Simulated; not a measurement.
# LaAl2N3: a trial structure relaxed, part 3 of 3

Aim: relax a trial structure of LaAl2N3 and see where it ends.

DFT PBE, scalar-relativistic, plane waves, PAW.

### 6 Variant: basis.precision f64, ecutrho_ratio 12, eigensolver.kind davidson, chi_scale 0.1

input.yaml

```yaml
crystal:
  lattice:
    - [5.366246074, 0.0, 0.0]
    - [-2.683123037, 4.6473054231, 0.0]
    - [0.0, 0.0, 2.7683464773]
  atoms:
    - { symbol: La, position: [0.0, 0.0, 0.0] }
    - { symbol: Al, position: [0.6666666667, 0.3333333333, 0.0] }
    - { symbol: Al, position: [0.3333333333, 0.6666666667, 0.0] }
    - { symbol: "N", position: [0.5, 0.5, 0.5] }
    - { symbol: "N", position: [0.5, 0.0, 0.5] }
    - { symbol: "N", position: [0.0, 0.5, 0.5] }
basis:
  ecutwfc: 420
  precision: f64
  ecutrho_ratio: 12
kpoints:
  mp_grid: { grid: [12, 12, 14] }
hamiltonian:
  xc: pbe
scf:
  occupations: { method: gaussian, width: 0.1 }
  eigensolver: { kind: davidson }
  initial_density: { chi_scale: 0.1 }
output:
  forces: true
  eigenvalues: true
  stress: true
```

On the command line:

```console
$ dft run input.yaml --threads 1 --pin off --max-ram 2560MiB --backend cpu --events-out ev --progress --plain --runs-dir out
```

The log of the run (excerpt; [...] marks lines left out):

```text
Warning: RAYON_NUM_THREADS=1 ignored (pool sized by the plan → 1); use --threads N
[...]
Pseudopotentials: kind: paw
Pseudopotential: La, paw, valence charge 11, recommended cutoff 420 eV (normal), La.paw
Pseudopotential: Al, paw, valence charge 3, recommended cutoff 420 eV (normal), Al.paw
Pseudopotential: N, paw, valence charge 5, recommended cutoff 420 eV (normal), N.paw
Functional definition: PBE
[...]
Crystal: 6 atoms, lattice volume = 69.039 Å³
[...]
  atom   3  Al    -0.00000000     0.00000000    -0.00000000
  atom   4  N     -0.00000000    -0.00000000     0.00000000
  atom   5  N      0.00000000    -0.00000000     0.00000000
  atom   6  N     -0.00000000     0.00000000     0.00000000
[...]
--- Stress (GPa, compression-positive) ---
        0.018814       0.000000       0.000000
        0.000000       0.018814       0.000000
        0.000000       0.000000       0.013011
  P = ⅓ Tr σ = 0.0169 GPa (0.169 kbar)
--- Band table (eV; the first three rows and the last of 152) ---
[... band rows left out ...]
[...]
```

Run time: 19 s. Hardware: 1 thread of Intel Xeon Platinum 8488C (Sapphire Rapids), shared host; peak memory 0.58 GiB.

| run | ending | energy change | pressure (GPa) | gap (eV) | force (eV/Å) | cycles | time |
| --- | --- | --- | --- | --- | --- | --- | --- |
| step 5 | converged | 0 | 0.0 | 0.00 | 0.00 | - | 51 s |
| variant | converged | 0.0 meV/atom | 0.0 | 0.00 | 0.00 | 13 | 19 s |

Changing the arithmetic precision, numerical grids, solver and start leaves the energy as it was (0.0 meV/atom).

### 7 Results

The summary covers parts 1 to 3. Changes of volume or cell count from the first structure of part 1.

| quantity | value |
| --- | --- |
| symmetry at the end (tolerance 0.05 Å) | space group P6/mmm (No. 191) |
| conventional cell | a = 5.366 Å, b = 5.366 Å, c = 2.768 Å, α = 90.00°, β = 90.00°, γ = 120.00° |
| volume | 11.51 Å³/atom |
| energy over the elements (uncorrected; H, N, O, F and Cl as molecules) | -0.33 eV/atom |
| gap on the mesh | none (metal) |

What this shows: The space group P6/mmm (No. 191) is kept, and the volume per atom shrinks by 28.0 % from the first guess. A negative formation energy is needed for stability but isn't enough; other structures and compounds were not set against it here. No finished test with a distortion of lower symmetry is shown, so the end may be a saddle point. Spin-orbit coupling is left out for La.
